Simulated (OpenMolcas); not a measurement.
**Ho²⁺ among point charges: CASSCF levels and susceptibility**

How does a field of 7 point charges split the states of Ho²⁺, and what χT follows?

The numbers are computed with OpenMolcas 26.06 (state-averaged CASSCF, spin-orbit coupling by RASSI with atomic mean-field integrals), except any that are marked as measured or tabulated.

## 1. What is computed

| Property | Result |
| --- | --- |
| Species | Ho²⁺ (holmium, Z = 67, 65 electrons) |
| Basis | ANO-RCC-VDZP [7s6p4d2f1g], 68 functions |
| Scalar Hamiltonian | DKH2, point nucleus |
| Inactive shells | 1s 2s 2p 3s 3p 3d 4s 4p 4d 5s 5p |
| Active space | 11 electrons in 7 orbitals (4f) |
| Some configurations of this space | 4f¹¹ |
| Orbitals | optimised for the highest spin of each parity, averaged over all roots |

The outer shells:

4f11
```
4f [↑↓][↑↓][↑↓][↑↓][↑ ][↑ ][↑ ]
```

The ion sits among 7 point charges of -0.5 e arranged as a pentagonal bipyramid (D5h), 2.69 Å from the ion, with the axial distance 2.367 Å.

Each step is its own input file, run in one work folder so that later steps find the files of earlier ones. Labels, J, g values, rates, χT and fits are worked out afterwards by a script from the matrices that RASSI stores.

## 2. GATEWAY and SEWARD: basis and integrals

a.inp

```
&GATEWAY
Coord
1

Ho 0.0 0.0 0.0
Basis=ANO-RCC-VDZP
Group=NoSym
NoMove
AngMom=0.0 0.0 0.0
AMFI
XField
7 Angstrom 0
2.690000 0.000000 0.000000 -0.500000
0.831256 2.558342 0.000000 -0.500000
-2.176256 1.581142 0.000000 -0.500000
-2.176256 -1.581142 0.000000 -0.500000
0.831256 -2.558342 0.000000 -0.500000
0.000000 0.000000 2.367200 -0.500000
0.000000 0.000000 -2.367200 -0.500000
&SEWARD
```

The run is started by

```sh
> OMP_NUM_THREADS=1 MOLCAS_MEM=2252 MOLCAS_PROJECT=a pymolcas a.inp > a.log
```

Log:

```text
Basis set label: HO.ANO-RCC...7S6P4D2F1G.

      Electronic valence basis set:
      ------------------
      Associated Effective Charge  67.000000 au
      Associated Actual Charge     67.000000 au
      Nuclear Model: Point charge

      Shell  nPrim  nBasis  Cartesian Spherical Contaminant
         s      25       7        X
         p      22       6        X
         d      15       4                 X
         f      11       2                 X
         g       4       1                 X
                  Relativistic Douglas-Kroll-Hess integrals:
                    - DKH order of Hamiltonian: 2
                    - DKH order of Properties : 0
                  Atomic mean-field integrals
```

## 3. Reference wave functions, quartets, 35 roots

a.inp

```
&RASSCF
FileOrb=start.orb
Symmetry=1
Spin=4
nActEl=11 0 0
Inactive=27
Ras2=7
CIRoot=35 35 1
SDav=35
CIMx=300
Iter=120 100
PrWF=0.3
OrbListing=Nothing
MaxOrb=0
>>> COPY $Project.JobIph JOB001
```

start.orb holds the contracted functions of the basis, ordered by shell, or the orbitals of the step before.

Log, shortened:

```text
[...]
      Number of active orbitals                  7
[...]
      Spin quantum number                      1.5
[...]
      Active orbitals                            7
[...]
      Number of CSFs                            35
      Number of root(s) required                35
[...]
      Convergence after 12 iterations
[...]
      Natural orbitals and occupation numbers for root  1
      sym 1:   1.499999   1.729543   1.540914   1.500038   1.499962   1.729543   1.500001
      Natural orbitals and occupation numbers for root  2
      sym 1:   1.500001   1.729543   1.540914   1.499962   1.500038   1.729543   1.499999
      Natural orbitals and occupation numbers for root  3
      sym 1:   2.000000   2.000000   1.500000   1.000000   1.500000   1.500000   1.500000
::    RASSCF root number  1 Total energy: -12605.68505723
::    RASSCF root number  2 Total energy: -12605.68505723
::    RASSCF root number  3 Total energy: -12605.68500121
[...]
::    RASSCF root number 27 Total energy: -12605.56420253
::    RASSCF root number 28 Total energy: -12605.56420253
::    RASSCF root number 29 Total energy: -12605.56408879
::    RASSCF root number 30 Total energy: -12605.56408879
```

## 4. CASSCF: doublets, 112 roots

a.inp

```
&RASSCF
FileOrb=start.orb
Symmetry=1
Spin=2
nActEl=11 0 0
Inactive=27
Ras2=7
CIRoot=112 112 1
SDav=112
CIMx=300
Iter=120 100
PrWF=0.3
OrbListing=Nothing
MaxOrb=0
CIOnly
>>> COPY $Project.JobIph JOB002
```

Log, shortened:

```text
[...]
      Number of active orbitals                  7
[...]
      Spin quantum number                      0.5
[...]
      Active orbitals                            7
[...]
      Number of CSFs                           112
      Number of root(s) required               112
[...]
      Natural orbitals and occupation numbers for root  1
      sym 1:   1.606457   1.546729   1.546729   1.569820   1.561904   1.561904   1.606457
      Natural orbitals and occupation numbers for root  2
      sym 1:   1.606457   1.546731   1.546731   1.569818   1.561903   1.561903   1.606457
      Natural orbitals and occupation numbers for root  3
      sym 1:   1.549026   1.549026   1.568367   1.608025   1.608025   1.558765   1.558765
::    RASSCF root number  1 Total energy: -12605.60993934
::    RASSCF root number  2 Total energy: -12605.60993925
::    RASSCF root number  3 Total energy: -12605.60985624
[...]
::    RASSCF root number 27 Total energy: -12605.57157757
::    RASSCF root number 28 Total energy: -12605.57157744
::    RASSCF root number 29 Total energy: -12605.57156320
::    RASSCF root number 30 Total energy: -12605.57156320
```

CIOnly: the orbitals of an earlier block are kept, and only the CI is solved.

## 5. RASSI: spin-orbit coupling between the states

a.inp

```
&RASSI
NrOfJobIphs=2 35 73
1 2 3 4 5 6 7 8 9 10 11 12 13 14 15 16 17 18 19 20 21 22 23 24 25 26 27
28 29 30 31 32 33 34 35
1 2 3 4 5 6 7 8 9 10 11 12 13 14 15 16 17 18 19 20 21 22 23 24 25 26 27
28 29 30 31 32 33 34 35 36 37 38 39 40 41 42 43 44 45 46 47 48 49 50 51
52 53 54 55 56 57 58 59 60 61 62 63 64 65 66 67 68 69 70 71 72 73
IphNames
JOB001
JOB002
EJob
SpinOrbit
DIPRint=1.0
SOCoupling=1000.0
Subsets=2
Property=9
'ANGMOM' 1 'ANGMOM' 2 'ANGMOM' 3 'MLTPL  1' 1 'MLTPL  1' 2 'MLTPL  1' 3
'AMFI' 1 'AMFI' 2 'AMFI' 3
SOProperty=3
'ANGMOM' 1 'ANGMOM' 2 'ANGMOM' 3
```

Log:

```text
SPIN-FREE ENERGIES:
  (Shifted by EMIN (a.u.) =     -12605.6850572273)

 SF State       Relative EMIN(au)   Rel lowest level(eV)    D:o, cm**(-1)      L_eff

     1             0.0000000000        0.0000000000              0.0000         6.0
     2             0.0000000000        0.0000000000              0.0000         6.0
     3             0.0000560145        0.0015242320             12.2938         6.0
     4             0.0000560875        0.0015262175             12.3098         6.0
     5             0.0000624835        0.0017002634             13.7135         6.0
     6             0.0000624835        0.0017002634             13.7135         6.0
     7             0.0001226162        0.0033365556             26.9111         6.0
     8             0.0001226162        0.0033365556             26.9111         6.0
     9             0.0001537620        0.0041840782             33.7469         6.0
    10             0.0001537620        0.0041840782             33.7469         6.0
    11             0.0001623007        0.0044164282             35.6209         6.0
    12             0.0005191702        0.0141273412            113.9447         6.0
    13             0.0005191702        0.0141273412            113.9447         6.0
    36             0.0751178867        2.0440618284          16486.4705         5.0
    37             0.0751179743        2.0440642124          16486.4897         5.0
    38             0.0752009907        2.0463232040          16504.7097         5.0
    39             0.0752139044        2.0466746035          16507.5439         5.0
    40             0.0752139044        2.0466746035          16507.5439         5.0
    41             0.0752291768        2.0470901861          16510.8958         5.0
    42             0.0752291768        2.0470901861          16510.8958         5.0
    43             0.0752427257        2.0474588723          16513.8695         5.0
    44             0.0752427257        2.0474588723          16513.8695         5.0
    45             0.0752608025        2.0479507660          16517.8369         5.0
    46             0.0752608025        2.0479507660          16517.8369         5.0
    14             0.0766087042        2.0846290386          16813.6671         3.0
    15             0.0766087042        2.0846290386          16813.6671         3.0
    16             0.0767437249        2.0883031389          16843.3007         3.0
    17             0.0767437249        2.0883031389          16843.3007         3.0
    18             0.0768259831        2.0905414991          16861.3543         0.0
    19             0.0769525147        2.0939846003          16889.1248         3.0
    20             0.0769525147        2.0939846003          16889.1248         3.0
    21             0.0771903296        2.1004558740          16941.3191         3.0
    47             0.0999664868        2.7202266849          21940.1078         4.0
    48             0.0999664868        2.7202266849          21940.1078         4.0
    49             0.1002449586        2.7278042888          22001.2253         4.0
    50             0.1002449586        2.7278042888          22001.2253         4.0
    51             0.1002563777        2.7281150181          22003.7315         4.0
    52             0.1002730004        2.7285673446          22007.3798         4.0
    53             0.1002730004        2.7285673446          22007.3798         4.0
    54             0.1002934434        2.7291236272          22011.8665         4.0
Eigenvalues of complex Hamiltonian:
   -----------------------------------
  (Shifted by EMIN (a.u.) =     -12605.6850572273)

 SO State       Relative EMIN(au)   Rel lowest level(eV)    D:o, cm**(-1)     J-value

     1            -0.0306536572        0.0000000000              0.0000         6.1
     2            -0.0306536572        0.0000000000              0.0000         6.1
     3            -0.0306525442        0.0000302860              0.2443         5.3
     4            -0.0306525442        0.0000302860              0.2443         5.3
     5            -0.0306149564        0.0010531030              8.4938         6.7
     6            -0.0306149564        0.0010531030              8.4938         6.7
     7            -0.0305744398        0.0021556152             17.3862         7.1
     8            -0.0305744398        0.0021556152             17.3862         7.1
     9            -0.0305460824        0.0029272611             23.6100         7.4
    10            -0.0305460824        0.0029272611             23.6100         7.4
    11            -0.0305327370        0.0032904080             26.5389         4.2
    12            -0.0305327370        0.0032904080             26.5389         4.2
    13            -0.0305323165        0.0033018500             26.6312         7.5
    14            -0.0305323165        0.0033018500             26.6312         7.5
    15            -0.0301506857        0.0136865536            110.3895         2.3
    16            -0.0301506857        0.0136865536            110.3895         2.3
    17            -0.0054924929        0.6846701598           5522.2373         5.6
    18            -0.0054924929        0.6846701598           5522.2373         5.6
    19            -0.0054922293        0.6846773329           5522.2951         4.9
    20            -0.0054922293        0.6846773329           5522.2951         4.9
    21            -0.0054605059        0.6855405717           5529.2576         6.0
    22            -0.0054605059        0.6855405717           5529.2576         6.0
    23            -0.0054275264        0.6864379901           5536.4958         6.3
    24            -0.0054275264        0.6864379901           5536.4958         6.3
    25            -0.0054084332        0.6869575411           5540.6862         6.5
    26            -0.0054084332        0.6869575411           5540.6862         6.5
    27            -0.0054028650        0.6871090603           5541.9083         3.8
    28            -0.0054028650        0.6871090603           5541.9083         3.8
    29            -0.0051139919        0.6949696973           5605.3086         2.1
    30            -0.0051139919        0.6949696973           5605.3086         2.1
    31             0.0107180890        1.1257825668           9080.0488         4.4
    32             0.0107180890        1.1257825668           9080.0488         4.4
    33             0.0107271580        1.1260293456           9082.0392         5.0
    34             0.0107271580        1.1260293456           9082.0392         5.0
    35             0.0107534688        1.1267452989           9087.8137         5.3
    36             0.0107534688        1.1267452989           9087.8137         5.3
    37             0.0107712460        1.1272290423           9091.7154         5.5
    38             0.0107712460        1.1272290423           9091.7154         5.5
    39             0.0107730753        1.1272788206           9092.1169         3.5
    40             0.0107730753        1.1272788206           9092.1169         3.5
    41             0.0109902376        1.1331881057           9139.7785         1.9
Weights of the five most important spin-orbit-free states for each spin-orbit state.

 SO State  Total energy (au)           Spin-free states, spin, and weights
 -------------------------------------------------------------------------------------------------------
    1        -0.030654       5 1.5  0.2366    6 1.5  0.2366    1 1.5  0.2136    2 1.5  0.2136    3 1.5  0.0401
    2        -0.030654       5 1.5  0.2366    6 1.5  0.2366    1 1.5  0.2136    2 1.5  0.2136    3 1.5  0.0401
    3        -0.030653       2 1.5  0.3090    1 1.5  0.3090    4 1.5  0.1687    3 1.5  0.1662   13 1.5  0.0137
    4        -0.030653       2 1.5  0.3090    1 1.5  0.3090    4 1.5  0.1687    3 1.5  0.1662   13 1.5  0.0137
    5        -0.030615       5 1.5  0.2371    6 1.5  0.2371    8 1.5  0.1771    7 1.5  0.1771    1 1.5  0.0716
    6        -0.030615       5 1.5  0.2371    6 1.5  0.2371    8 1.5  0.1771    7 1.5  0.1771    1 1.5  0.0716
    7        -0.030574       8 1.5  0.2422    7 1.5  0.2422    9 1.5  0.1289   10 1.5  0.1289    6 1.5  0.1082
    8        -0.030574       8 1.5  0.2422    7 1.5  0.2422    9 1.5  0.1289   10 1.5  0.1289    6 1.5  0.1082
    9        -0.030546       9 1.5  0.2324   10 1.5  0.2324   11 1.5  0.1807    7 1.5  0.1457    8 1.5  0.1457
   10        -0.030546       9 1.5  0.2324   10 1.5  0.2324   11 1.5  0.1807    7 1.5  0.1457    8 1.5  0.1457
   11        -0.030533       4 1.5  0.3949    3 1.5  0.3949   12 1.5  0.0953   13 1.5  0.0953   67 0.5  0.0092
   12        -0.030533       4 1.5  0.3949    3 1.5  0.3949   13 1.5  0.0953   12 1.5  0.0953   68 0.5  0.0092
```

These steps took 36 s in all on 1 thread of Arm Neoverse V1, shared host.

States without spin-orbit coupling:

```csv
state,degeneracy,E (cm-1),free-ion L (%)
quartet,2,0,I (100)
quartet,2,12,I (100)
quartet,2,14,I (100)
quartet,2,27,I (100)
quartet,2,34,I (100)
quartet,1,36,I (100)
quartet,2,114,I (100)
doublet,2,16486,H (100)
doublet,1,16505,H (100)
doublet,2,16508,H (100)
doublet,2,16511,H (100)
doublet,2,16514,H (100)
doublet,2,16518,H (100)
quartet,2,16814,F (100)
quartet,2,16843,F (100)
quartet,1,16861,S (100)
quartet,2,16889,F (100)
quartet,1,16941,F (100)
doublet,2,21940,G (100)
doublet,2,22001,G (100)
doublet,1,22004,G (100)
doublet,2,22007,G (100)
doublet,2,22012,G (100)
doublet,2,24886,K (100)
```

With spin-orbit coupling:

```tsv
E (cm-1)	Degeneracy	2S+1	J	abs mJ (%)	g
0.0	2	4	7.50	9/2 (100)	0.05 0.05 10.78
0.2	2	4	7.50	11/2 (100)	0.05 0.05 13.18
8.5	2	4	7.50	7/2 (100)	0.00 0.00 8.38
17.4	2	4	7.50	5/2 (100)	0.00 0.00 5.98
23.6	2	4	7.50	3/2 (100)	0.00 0.00 3.59
26.5	2	4	7.50	13/2 (100)	0.00 0.00 15.58
26.6	2	4	7.50	1/2 (100)	1.20 9.58 9.58
110.4	2	4	7.50	15/2 (100)	0.00 0.00 17.97
5522	2	4	6.50	7/2 (100)	0.00 0.00 7.75
5522	2	4	6.50	9/2 (100)	0.00 0.00 9.97
5529	2	4	6.50	5/2 (100)	0.00 0.00 5.53
5536	2	4	6.50	3/2 (100)	0.00 0.00 3.32
5541	2	4	6.50	1/2 (100)	1.11 7.75 7.75
5542	2	4	6.50	11/2 (100)	0.00 0.00 12.20
5605	2	4	6.50	13/2 (100)	0.00 0.00 14.38
9080	2	4	5.50	7/2 (100)	0.00 0.00 6.84
9082	2	4	5.50	5/2 (100)	0.00 0.00 4.88
9088	2	4	5.50	3/2 (100)	0.00 0.00 2.93
9092	2	4	5.50	1/2 (100)	0.98 5.86 5.86
9092	2	4	5.50	9/2 (100)	0.00 0.00 8.81
9140	2	4	5.50	11/2 (100)	0.00 0.00 10.72
11572	2	4	4.50	7/2 (100)	0.00 0.00 5.40
11576	2	4	4.50	5/2 (100)	0.00 0.00 3.87
11587	2	4	4.50	3/2 (100)	0.00 0.00 2.32
```

The table of states holds 24 of 60 computed; the rest, higher up, is left out. Principal g values are given for doublets only; a zero marks a field direction without first-order Zeeman splitting.

Powder χT (cm³ K/mol): 8.82 at 2 K, 9.79 at 5 K, 10.56 at 10 K, 11.09 at 20 K, 11.34 at 50 K, 11.41 at 100 K, 11.43 at 150 K, 11.43 at 200 K, 11.44 at 250 K, 11.44 at 300 K.

Stevens parameters of the J = 15/2 multiplet, 110 cm⁻¹ wide (cm⁻¹): B20 = 3.593e-01, B40 = 2.501e-03, B60 = 5.574e-06.

Orbitals of the lowest block (energies include the constant potential of the surroundings):

```csv
shell,space,energy (hartree),mean occupation,⟨r²⟩ (bohr²)
1s,inactive,-2050.9557,2.000,0.000555
2s,inactive,-347.6828,2.000,0.00908
2p,inactive,-308.6607,6.000,0.00737
3s,inactive,-79.4541,2.000,0.0600
3p,inactive,-67.2136,6.000,0.0602
3d,inactive,-51.2667,10.000,0.0506
4s,inactive,-16.4513,2.000,0.305
4p,inactive,-12.3132,6.000,0.344
4d,inactive,-6.5273,10.000,0.417
4f,RAS2,,11.000,0.849
5s,inactive,-2.0344,2.000,1.92
5p,inactive,-0.9692,6.000,2.66
```

## 6. Summary of results

```
                                            quantity                                value
                                              method                               CASSCF
                              spin-free ground state  quartet, 2-fold in its orbital part
first state of the same spin within the active space                 quartet at 12.3 cm⁻¹
                                        lowest level        2-fold, g = 0.05, 0.05, 10.78
                                          next level                             0.2 cm⁻¹
                                         χT at 300 K                      11.44 cm³ K/mol
                           effective moment at 300 K                              9.57 μB
```

**Reading.** The spin-free ground state (quartet) comes to 100 % from free-ion I terms and keeps the highest spin of the shell. The doublets rest on orbitals optimised for another spin in at least one step, which raises them against the optimised states. Not all states of the active space went into the spin-orbit step. High states of lower spin are left out of the spin-orbit mixing, and CASSCF puts spin-flip levels too high. Point charges carry no covalency, so the field is a model and not that of real ligands.
